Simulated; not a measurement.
# C3H4O3Sn: single points with varied inputs

How do the results and run time of C3H4O3Sn respond when the settings are drawn wide?

Program: an electronic-structure code, Gaussian basis. Level of theory: the settings change from run to run. These are calculated values, not measurements.

**1. The geometry**

The structure was relaxed beforehand with PBE0-D4 in a triple-zeta def2 set. Sn takes a core potential in def2 sets; no spin-orbit term is included.

11 atoms, charge 0, spin multiplicity 1.

Atoms are counted from 1 here; the program's logs count them from 0.

Bond lengths: O1–Sn2 1.990 Å, O1–H8 0.959 Å, Sn2–O3 2.168 Å, Sn2–O7 2.168 Å, O3–C4 1.262 Å, C4–C5 1.390 Å, C4–H9 1.098 Å, C5–C6 1.390 Å, C5–H10 1.081 Å, C6–O7 1.262 Å, C6–H11 1.098 Å. Angles: Sn2–O1–H8 114.8°, O1–Sn2–O3 89.0°, O1–Sn2–O7 88.9°, O3–Sn2–O7 83.7°, Sn2–O3–C4 126.5°, O3–C4–C5 127.8°, O3–C4–H9 115.2°, C5–C4–H9 117.0°, C4–C5–C6 124.3°, C4–C5–H10 117.8°, C6–C5–H10 117.8°, C5–C6–O7 127.8°, C5–C6–H11 117.0°, O7–C6–H11 115.2°, Sn2–O7–C6 126.5°.

**2. rPW86-PBE/def2-TZVPD**

Options: high accuracy.

Input file in.yaml:

```yaml
crystal:
  periodic: [false, false, false]
  atoms:
    - {symbol: O, position_ang: [0.230839, -2.384947, 0.474696]}
    - {symbol: Sn, position_ang: [-1.478169, -1.408373, 0.768772]}
    - {symbol: O, position_ang: [-0.345689, 0.243776, 1.598102]}
    - {symbol: C, position_ang: [0.395980, 1.041263, 0.960268]}
    - {symbol: C, position_ang: [0.483644, 1.204989, -0.417431]}
    - {symbol: C, position_ang: [-0.298067, 0.518373, -1.339403]}
    - {symbol: O, position_ang: [-1.162579, -0.371756, -1.108816]}
    - {symbol: H, position_ang: [0.204243, -3.318150, 0.695688]}
    - {symbol: H, position_ang: [1.029088, 1.689114, 1.580110]}
    - {symbol: H, position_ang: [1.177235, 1.943720, -0.794754]}
    - {symbol: H, position_ang: [-0.171126, 0.784989, -2.396532]}
basis:
  gaussian: {orbitals: def2-TZVPD}
hamiltonian: {xc: {name: rPW86-PBE}}
accuracy: high
output: {forces: true}
```

Started as:

```console
dft run in.yaml --threads 4 --pin off --events-out ev --progress --plain --max-ram 11315MiB
```

What it wrote:

```text
Functional definition: rPW86-PBE
  name "rPW86-PBE"
  cite "Murray, Lee & Langreth, J. Chem. Theory Comput. 5, 2754 (2009) doi:10.1021/ct900365q"
  cite "Perdew, Burke & Ernzerhof, Phys. Rev. Lett. 77, 3865 (1996) doi:10.1103/PhysRevLett.77.3865"
  parent pbe
  exchange = rpw86_x
  correlation = pbe_c
5461 factors; integrals over basis functions are off by at most 3.9e-9 eV
mean field evaluation 1: about -15156.9794 eV, gradient 1.1e2 eV
mean field evaluation 2: about -14956.4542 eV, gradient 2.7e2 eV
mean field evaluation 4: about -15176.2586 eV, gradient 3.7e1 eV
mean field evaluation 8: about -15178.6617 eV, gradient 6.3e-1 eV
mean field evaluation 16: about -15178.6640 eV, gradient 5.4e-3 eV
mean field -15178.66397957 eV, -557.8056127814 hartree, gradient 6.3e-8 eV, S^2 0.000000; 0 other end points of the search recorded, 0 dependent functions left out
the calculation of the forces begins
reference -15178.66399645 eV, -557.8056134014 hartree; 34, 34 occupied and 289, 289 virtual orbitals, 5461 factors
Total energy: -15178.66399645 eV, -557.8056134014 hartree
Atom 0 at     0.230839    -2.384947     0.474696 Å, force     0.760430     0.078777    -0.247862 eV/Å
Atom 1 at    -1.478169    -1.408373     0.768772 Å, force    -1.138004    -0.178701     0.384347 eV/Å
Atom 2 at    -0.345689     0.243776     1.598102 Å, force    -0.415344    -0.372736     0.838144 eV/Å
Atom 3 at     0.395980     1.041263     0.960268 Å, force     0.610573     0.658200    -0.158094 eV/Å
Atom 4 at     0.483644     1.204989    -0.417431 Å, force     0.159695     0.156814    -0.083958 eV/Å
Atom 5 at    -0.298067     0.518373    -1.339403 Å, force     0.517888     0.588646    -0.465749 eV/Å
Atom 6 at    -1.162579    -0.371756    -1.108816 Å, force    -0.747318    -0.622761    -0.261072 eV/Å
Atom 7 at     0.204243    -3.318150     0.695688 Å, force     0.016348    -0.576099     0.126460 eV/Å
Atom 8 at     1.029088     1.689114     1.580110 Å, force     0.104346     0.109542     0.091652 eV/Å
Atom 9 at     1.177235     1.943720    -0.794754 Å, force     0.105177     0.107690    -0.056129 eV/Å
Atom 10 at    -0.171126     0.784989    -2.396532 Å, force     0.026210     0.050627    -0.167739 eV/Å
Dipole moment:    -0.057700     0.182265    -0.023787 e Å
```

Run time: 27 s. Hardware: 4 threads of Intel Xeon 6975P-C, shared host; peak memory 3.6 GiB.

Largest force 1.214 eV/Å, dipole 0.93 D.

**3. rPW86-PBE/def2-mTZVP**

Set apart from the defaults: D3(BJ) with three-body dispersion.

Changes to in.yaml since step 2:

```diff
@@ -15,5 +15,4 @@
 basis:
-  gaussian: {orbitals: def2-TZVPD}
-hamiltonian: {xc: {name: rPW86-PBE}}
-accuracy: high
+  gaussian: {orbitals: def2-mTZVP}
+hamiltonian: {xc: {name: rPW86-PBE}, dispersion: d3bjatm}
 output: {forces: true}
```

The command is unchanged.

What it wrote:

```text
Functional definition: rPW86-PBE
  name "rPW86-PBE"
  cite "Murray, Lee & Langreth, J. Chem. Theory Comput. 5, 2754 (2009) doi:10.1021/ct900365q"
  cite "Perdew, Burke & Ernzerhof, Phys. Rev. Lett. 77, 3865 (1996) doi:10.1103/PhysRevLett.77.3865"
  parent pbe
  exchange = rpw86_x
  correlation = pbe_c
1561 factors; their error is unknown
mean field evaluation 1: about -15156.7789 eV, gradient 1.1e2 eV
mean field evaluation 2: about -14990.7923 eV, gradient 2.4e2 eV
mean field evaluation 4: about -15177.0045 eV, gradient 2.2e1 eV
mean field evaluation 8: about -15177.8865 eV, gradient 6.8e-1 eV
mean field evaluation 16: about -15177.8500 eV, gradient 2.7e-3 eV
mean field -15177.84995877 eV, -557.7756980687 hartree, gradient 1.8e-5 eV, S^2 0.000000; 0 other end points of the search recorded, 0 dependent functions left out
the calculation of the forces begins
reference -15177.85008423 eV, -557.7757026792 hartree; 34, 34 occupied and 143, 143 virtual orbitals, 1561 factors
Total energy: -15178.14312807 eV, -557.7864718416 hartree
Atom 0 at     0.230839    -2.384947     0.474696 Å, force     0.998804     0.167641    -0.340208 eV/Å
Atom 1 at    -1.478169    -1.408373     0.768772 Å, force    -1.511021    -0.306691     0.526109 eV/Å
Atom 2 at    -0.345689     0.243776     1.598102 Å, force    -0.447951    -0.385122     1.030320 eV/Å
Atom 3 at     0.395980     1.041263     0.960268 Å, force     0.731946     0.793543    -0.307968 eV/Å
Atom 4 at     0.483644     1.204989    -0.417431 Å, force     0.164956     0.129884    -0.079437 eV/Å
Atom 5 at    -0.298067     0.518373    -1.339403 Å, force     0.682855     0.756845    -0.471275 eV/Å
Atom 6 at    -1.162579    -0.371756    -1.108816 Å, force    -0.874729    -0.706633    -0.383106 eV/Å
Atom 7 at     0.204243    -3.318150     0.695688 Å, force     0.001348    -0.745418     0.169618 eV/Å
Atom 8 at     1.029088     1.689114     1.580110 Å, force     0.109575     0.114394     0.104553 eV/Å
Atom 9 at     1.177235     1.943720    -0.794754 Å, force     0.121017     0.132280    -0.066499 eV/Å
Atom 10 at    -0.171126     0.784989    -2.396532 Å, force     0.023200     0.049277    -0.182107 eV/Å
Dipole moment:    -0.035932     0.172590    -0.028156 e Å
```

It took 3 s on 4 threads of Intel Xeon 6975P-C, shared host; peak memory 0.33 GiB.

Largest force 1.629 eV/Å, dipole 0.86 D.

**4. LC-wPBE/STO-3G**

Changes to in.yaml since step 3:

```diff
@@ -15,4 +15,3 @@
 basis:
-  gaussian: {orbitals: def2-mTZVP}
-hamiltonian: {xc: {name: rPW86-PBE}, dispersion: d3bjatm}
-output: {forces: true}
+  gaussian: {orbitals: STO-3G}
+hamiltonian: {xc: {name: LC-wPBE}}
```

The command is unchanged.

What it wrote:

```text
Functional definition: LC-wPBE
  name "LC-wPBE"
  cite "Vydrov & Scuseria, J. Chem. Phys. 125, 234109 (2006) doi:10.1063/1.2409292"
  cite "Heyd & Scuseria, J. Chem. Phys. 120, 7274 (2004) doi:10.1063/1.1668634"
  cite "Ernzerhof & Perdew, J. Chem. Phys. 109, 3313 (1998) doi:10.1063/1.476928"
  cite "Perdew, Burke & Ernzerhof, Phys. Rev. Lett. 77, 3865 (1996) doi:10.1103/PhysRevLett.77.3865"
  parent pbe
  parameter omega = 0.4/bohr
  exchange = pbe_x_sr(omega) + exact_x_lr(omega)
  correlation = pbe_c
859 factors; integrals over basis functions are off by at most 3.3e-5 eV
256 factors; integrals over basis functions are off by at most 2.9e-6 eV
mean field evaluation 1: about -171491.0122 eV, gradient 3.6e1 eV
mean field evaluation 2: about -171492.4302 eV, gradient 3.6e1 eV
mean field evaluation 4: about -171495.6516 eV, gradient 2.0e0 eV
mean field evaluation 8: about -171495.5049 eV, gradient 1.1e-1 eV
mean field evaluation 16: about -171495.5049 eV, gradient 2.3e-5 eV
mean field -171495.50493997 eV, -6302.3435627155 hartree, gradient 2.5e-5 eV, S^2 0.000000; 0 other end points of the search recorded, 0 dependent functions left out
reference -171495.50493997 eV, -6302.3435627157 hartree; 48, 48 occupied and 13, 13 virtual orbitals, 859 factors
Total energy: -171495.50493997 eV, -6302.3435627157 hartree
```

It took 0.65 s on 4 threads of Intel Xeon 6975P-C, shared host.

**5. B2PLYP/def2-mTZVP**

Options: finite nuclei, a point charge of 0.50 e beside it, high accuracy.

Changes to in.yaml since step 4:

```diff
@@ -15,3 +15,5 @@
 basis:
-  gaussian: {orbitals: STO-3G}
-hamiltonian: {xc: {name: LC-wPBE}}
+  gaussian: {orbitals: def2-mTZVP, nuclear_model: gaussian, point_charges: [{charge: 0.50, position_ang: [4.524, -0.500, -0.619]}]}
+hamiltonian: {xc: {name: B2PLYP}}
+accuracy: high
+output: {forces: true}
```

Same command.

What it wrote:

```text
Functional definition: B2PLYP
  name "B2PLYP"
  cite "Grimme, J. Chem. Phys. 124, 034108 (2006) doi:10.1063/1.2148954"
  cite "Becke, Phys. Rev. A 38, 3098 (1988) doi:10.1103/PhysRevA.38.3098"
  cite "Lee, Yang & Parr, Phys. Rev. B 37, 785 (1988) doi:10.1103/PhysRevB.37.785"
  parameter a = 0.53
  parameter c = 0.27
  exchange = (1 - a)*b88_x + a*exact_x
  correlation = (1 - c)*lyp_c + c*(mp2_os + mp2_ss)
3651 factors; integrals over basis functions are off by at most 6.5e-9 eV
mean field evaluation 1: about -15117.7276 eV, gradient 7.6e1 eV
mean field evaluation 2: about -15117.8200 eV, gradient 7.6e1 eV
mean field evaluation 4: about -15127.6612 eV, gradient 1.4e1 eV
mean field evaluation 8: about -15128.0528 eV, gradient 4.8e-1 eV
mean field evaluation 16: about -15128.0621 eV, gradient 2.2e-4 eV
mean field -15128.06212666 eV, -555.9460289861 hartree, gradient 3.5e-8 eV, S^2 0.000000; 0 other end points of the search recorded, 0 dependent functions left out
10 core orbitals not correlated: weight in the atoms' cores, before any rotation towards them, 1.000 or more for the frozen orbitals, at most 0.000 for the correlated occupied ones
reference -15128.06215575 eV, -555.9460300549 hartree; 24, 24 occupied and 143, 143 virtual orbitals, 3651 factors
second order -38.16106626 eV of doubles, -0.00000000 eV of singles
the calculation of the forces begins
Total energy: -15138.36564364 eV, -556.3246762508 hartree
Atom 0 at     0.230839    -2.384947     0.474696 Å, force     0.668558     0.157946    -0.218340 eV/Å
Atom 1 at    -1.478169    -1.408373     0.768772 Å, force    -0.992963    -0.220575     0.340195 eV/Å
Atom 2 at    -0.345689     0.243776     1.598102 Å, force    -0.210348    -0.246683     0.445361 eV/Å
Atom 3 at     0.395980     1.041263     0.960268 Å, force     0.503651     0.600599    -0.073658 eV/Å
Atom 4 at     0.483644     1.204989    -0.417431 Å, force     0.285698     0.026892    -0.033515 eV/Å
Atom 5 at    -0.298067     0.518373    -1.339403 Å, force     0.352122     0.468335    -0.517399 eV/Å
Atom 6 at    -1.162579    -0.371756    -1.108816 Å, force    -0.358797    -0.346035    -0.106667 eV/Å
Atom 7 at     0.204243    -3.318150     0.695688 Å, force    -0.011201    -0.411817     0.091212 eV/Å
Atom 8 at     1.029088     1.689114     1.580110 Å, force    -0.060219    -0.024911    -0.030559 eV/Å
Atom 9 at     1.177235     1.943720    -0.794754 Å, force    -0.083654     0.049738     0.008036 eV/Å
Atom 10 at    -0.171126     0.784989    -2.396532 Å, force    -0.027755    -0.011244     0.079826 eV/Å
Dipole moment:    -0.195193     0.183329    -0.009976 e Å
```

Run time: 21 s. Hardware: 4 threads of Intel Xeon 6975P-C, shared host; peak memory 1.2 GiB.

Largest force 1.073 eV/Å, dipole 1.29 D.

**6. r2SCANh/def2-TZVPD**

Set apart from the defaults: atoms shaken by 0.15 Å, high accuracy.

Input file in.yaml:

```yaml
crystal:
  periodic: [false, false, false]
  atoms:
    - {symbol: O, position_ang: [0.353067, -2.229038, 0.595418]}
    - {symbol: Sn, position_ang: [-1.768818, -1.396920, 0.821427]}
    - {symbol: O, position_ang: [-0.491542, 0.353441, 1.679037]}
    - {symbol: C, position_ang: [0.671533, 0.905503, 0.780862]}
    - {symbol: C, position_ang: [0.419589, 1.206033, -0.514454]}
    - {symbol: C, position_ang: [0.014803, 0.588889, -1.452810]}
    - {symbol: O, position_ang: [-1.366041, -0.376425, -0.911893]}
    - {symbol: H, position_ang: [0.222285, -3.149605, 0.570657]}
    - {symbol: H, position_ang: [1.008844, 1.706091, 1.533299]}
    - {symbol: H, position_ang: [1.235304, 1.933025, -0.876147]}
    - {symbol: H, position_ang: [-0.183162, 0.675623, -2.311229]}
basis:
  gaussian: {orbitals: def2-TZVPD}
hamiltonian: {xc: {name: r2SCANh}}
accuracy: high
output: {forces: true}
```

Same command.

What it wrote:

```text
Functional definition: r2SCANh
  name "r2SCANh"
  cite "Bursch, Neugebauer, Ehlert & Grimme, J. Chem. Phys. 156, 134105 (2022) doi:10.1063/5.0086040"
  cite "Furness, Kaplan, Ning, Perdew & Sun, J. Phys. Chem. Lett. 11, 8208 (2020) doi:10.1021/acs.jpclett.0c02405"
  cite "Furness, Kaplan, Ning, Perdew & Sun, J. Phys. Chem. Lett. 11, 9248 (2020) doi:10.1021/acs.jpclett.0c03077"
  parent r2scan
  parameter a = 0.1
  parameter k0 = 0.174
  parameter k1 = 0.065
  parameter a1 = 4.9479
  exchange = (1 - a)*r2scan_x(k0 = k0, k1 = k1, a1 = a1) + a*exact_x
  correlation = r2scan_c
5483 factors; integrals over basis functions are off by at most 4.5e-9 eV
mean field evaluation 1: about -15120.6123 eV, gradient 1.0e2 eV
mean field evaluation 2: about -14898.7426 eV, gradient 2.7e2 eV
mean field evaluation 4: about -15133.6628 eV, gradient 6.4e1 eV
mean field evaluation 8: about -15141.8406 eV, gradient 1.2e1 eV
mean field evaluation 16: about -15142.2472 eV, gradient 2.5e-2 eV
mean field evaluation 32: about -15142.2472 eV, gradient 1.2e-7 eV
mean field -15142.24719222 eV, -556.4673205304 hartree, gradient 6.0e-8 eV, S^2 0.000000; 0 other end points of the search recorded, 0 dependent functions left out
the calculation of the forces begins
reference -15142.24719350 eV, -556.4673205775 hartree; 34, 34 occupied and 289, 289 virtual orbitals, 5483 factors
Total energy: -15142.24719350 eV, -556.4673205775 hartree
Atom 0 at     0.353067    -2.229038     0.595418 Å, force    -2.137663     2.400006     0.469552 eV/Å
Atom 1 at    -1.768818    -1.396920     0.821427 Å, force     3.481367     0.519483    -0.644232 eV/Å
Atom 2 at    -0.491542     0.353441     1.679037 Å, force     4.984223     0.885791    -4.020017 eV/Å
Atom 3 at     0.671533     0.905503     0.780862 Å, force    -7.664497     0.557105     8.705515 eV/Å
Atom 4 at     0.419589     1.206033    -0.514454 Å, force     8.609287     6.304323     5.059687 eV/Å
Atom 5 at     0.014803     0.588889    -1.452810 Å, force    -8.471904    -9.678197     5.952601 eV/Å
Atom 6 at    -1.366041    -0.376425    -0.911893 Å, force     3.275393     1.846557    -2.166301 eV/Å
Atom 7 at     0.222285    -3.149605     0.570657 Å, force     0.012258    -1.958319    -0.065508 eV/Å
Atom 8 at     1.008844     1.706091     1.533299 Å, force     0.845314    -1.642101    -1.477987 eV/Å
Atom 9 at     1.235304     1.933025    -0.876147 Å, force    -0.906313    -0.316153     0.486515 eV/Å
Atom 10 at    -0.183162     0.675623    -2.311229 Å, force    -2.027465     1.081505   -12.299824 eV/Å
Dipole moment:     0.074611     0.574054    -0.286822 e Å
```

It took 30 s on 4 threads of Intel Xeon 6975P-C, shared host; peak memory 3.9 GiB.

Largest force 14.173 eV/Å, dipole 3.10 D.

**7. PBE-QIDH/ANO-RCC-VTZP**

Set apart from the defaults: unrestricted orbitals, atoms shaken by 0.08 Å, high accuracy.

Input file in.yaml:

```yaml
crystal:
  periodic: [false, false, false]
  atoms:
    - {symbol: O, position_ang: [0.306583, -2.428112, 0.406544]}
    - {symbol: Sn, position_ang: [-1.605678, -1.286533, 0.844591]}
    - {symbol: O, position_ang: [-0.379201, 0.175911, 1.482800]}
    - {symbol: C, position_ang: [0.433934, 0.955553, 0.916562]}
    - {symbol: C, position_ang: [0.406580, 1.265653, -0.337241]}
    - {symbol: C, position_ang: [-0.342408, 0.460597, -1.476611]}
    - {symbol: O, position_ang: [-1.243304, -0.242489, -1.110342]}
    - {symbol: H, position_ang: [0.200700, -3.331997, 0.770005]}
    - {symbol: H, position_ang: [1.109157, 1.627342, 1.593533]}
    - {symbol: H, position_ang: [1.226225, 1.808160, -0.835692]}
    - {symbol: H, position_ang: [-0.149437, 0.750359, -2.459433]}
basis:
  gaussian: {orbitals: ANO-RCC-VTZP}
magnetization: {spin_polarized: true, initial_magnetization: 0}
hamiltonian: {xc: {name: PBE-QIDH}}
accuracy: high
output: {forces: true}
```

Same command.

What it wrote:

```text
Functional definition: PBE-QIDH
  name "PBE-QIDH"
  cite "Brémond, Sancho-García, Pérez-Jiménez & Adamo, J. Chem. Phys. 141, 031101 (2014) doi:10.1063/1.4890314"
  cite "Perdew, Burke & Ernzerhof, Phys. Rev. Lett. 77, 3865 (1996) doi:10.1103/PhysRevLett.77.3865"
  parameter a = 3^(-1/3)
  parameter c = 1/3
  exchange = (1 - a)*pbe_x + a*exact_x
  correlation = (1 - c)*pbe_c + c*(mp2_os + mp2_ss)
5869 factors; integrals over basis functions are off by at most 4.9e-9 eV
mean field evaluation 1: about -177334.4732 eV, gradient 5.0e1 eV
mean field evaluation 2: about -177334.6465 eV, gradient 5.0e1 eV
mean field evaluation 4: about -177343.8907 eV, gradient 9.3e0 eV
mean field evaluation 8: about -177344.2639 eV, gradient 9.7e-1 eV
mean field evaluation 16: about -177344.2691 eV, gradient 2.5e-3 eV
mean field evaluation 32: about -177344.2691 eV, gradient 5.0e-8 eV
mean field -177344.26910982 eV, -6517.2816815228 hartree, gradient 5.0e-8 eV, S^2 0.000000; 0 other end points of the search recorded, 0 dependent functions left out
24 core orbitals not correlated: weight in the atoms' cores, before any rotation towards them, 1.000 or more for the frozen orbitals, at most 0.000 for the correlated occupied ones
reference -177344.26911245 eV, -6517.2816816195 hartree; 24, 24 occupied and 256, 256 virtual orbitals, 5869 factors
second order -51.97233853 eV of doubles, -0.00000000 eV of singles
the calculation of the forces begins
Total energy: -177361.59322529 eV, -6517.9183310238 hartree
Relativity: scalar
Atom 0 at     0.306583    -2.428112     0.406544 Å, force    -2.455711     0.195021     0.910275 eV/Å
Atom 1 at    -1.605678    -1.286533     0.844591 Å, force     2.358453    -1.448275    -0.826077 eV/Å
Atom 2 at    -0.379201     0.175911     1.482800 Å, force    -0.560026    -0.741424     1.776556 eV/Å
Atom 3 at     0.433934     0.955553     0.916562 Å, force     0.900478     1.951690     3.784147 eV/Å
Atom 4 at     0.406580     1.265653    -0.337241 Å, force     1.004921    -0.758723    -8.854332 eV/Å
Atom 5 at    -0.342408     0.460597    -1.476611 Å, force     2.089540     3.763874     6.568274 eV/Å
Atom 6 at    -1.243304    -0.242489    -1.110342 Å, force    -2.180019    -2.503385    -0.910338 eV/Å
Atom 7 at     0.200700    -3.331997     0.770005 Å, force     0.111723     1.008692    -0.492341 eV/Å
Atom 8 at     1.109157     1.627342     1.593533 Å, force    -1.046422    -1.624130    -0.993791 eV/Å
Atom 9 at     1.226225     1.808160    -0.835692 Å, force    -0.511144     0.192017     0.961114 eV/Å
Atom 10 at    -0.149437     0.750359    -2.459433 Å, force     0.288208    -0.035358    -1.923487 eV/Å
Dipole moment:    -0.384004     0.302908    -0.137370 e Å
```

Run time: 6.6 min. Hardware: 4 threads of Intel Xeon 6975P-C, shared host; peak memory 5.6 GiB.

Largest force 8.943 eV/Å, dipole 2.44 D, ⟨S²⟩ 0.000.

(Part 1 of 2 ends here.)
